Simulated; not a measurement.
# SrMn2As2: the cost of one run

Program: an electronic-structure code. These are calculated values, not measurements.

**1. The system as given**

The structure is trigonal, space group P-3m1 (No. 164). Conventional cell: a = 4.076 Å, b = 4.076 Å, c = 7.351 Å, α = 90.00°, β = 90.00°, γ = 120.00°. Sr (site symmetry -3m) has 6 As at 3.14 Å as nearest neighbours. Mn (site symmetry 3m) is surrounded by 4 As at 2.43 to 2.48 Å. Around As (site symmetry 3m) lie 4 Mn at 2.43 to 2.48 Å and 3 Sr at 3.14 Å.

Coordinates:

```cif
data_structure
_symmetry_space_group_name_H-M 'P-3m1'
_symmetry_Int_Tables_number 164
_cell_length_a 4.0763
_cell_length_b 4.0763
_cell_length_c 7.3515
_cell_angle_alpha 90.000
_cell_angle_beta 90.000
_cell_angle_gamma 120.000
_cell_volume 105.79
loop_
_atom_site_label
_atom_site_type_symbol
_atom_site_symmetry_multiplicity
_atom_site_Wyckoff_symbol
_atom_site_fract_x
_atom_site_fract_y
_atom_site_fract_z
_atom_site_occupancy
Sr1 Sr 1 a 0.00000 0.00000 0.00000 1
Mn1 Mn 2 d 0.66667 0.33333 0.38768 1
As1 As 2 d 0.66667 0.33333 0.71796 1
```

**2. Relax cell and atoms**

input.yaml reads:

```yaml
crystal:
  lattice:
    - [4.0763099881, 0.0, 0.0]
    - [-2.0381549941, 3.5301880034, 0.0]
    - [0.0, 0.0, 7.351467]
  atoms:
    - { symbol: Sr, position: [0.0, 0.0, 0.0] }
    - { symbol: Mn, position: [0.66666667, 0.33333333, 0.387683], spin: 3.5 }
    - { symbol: Mn, position: [0.33333333, 0.66666667, 0.612317], spin: 3.5 }
    - { symbol: As, position: [0.66666667, 0.33333333, 0.717957] }
    - { symbol: As, position: [0.33333333, 0.66666667, 0.282043] }
basis:
  ecutwfc: 420
  ecutrho_ratio: 4
kpoints:
  mp_grid: { grid: [6, 6, 4] }
hamiltonian:
  xc: pbe
scf:
  occupations: { method: gaussian, width: 0.05 }
output:
  forces: true
  stress: true
  eigenvalues: true
  populations: true
magnetization:
  spin_polarized: true
relax:
  f_tol: 0.03
  max_steps: 60
  cell: { stress_tol: 0.3 }
```

The run is started by

```console
$ dft run input.yaml --threads 4 --pin off --max-ram 10240MiB --backend cpu --events-out ev --progress --plain --runs-dir out
```

**Question.** How long does this run take on 4 threads of Intel Xeon at 2.70GHz, shared host, and how much memory does it need?

About 30 s, with a peak of 0.64 GiB.
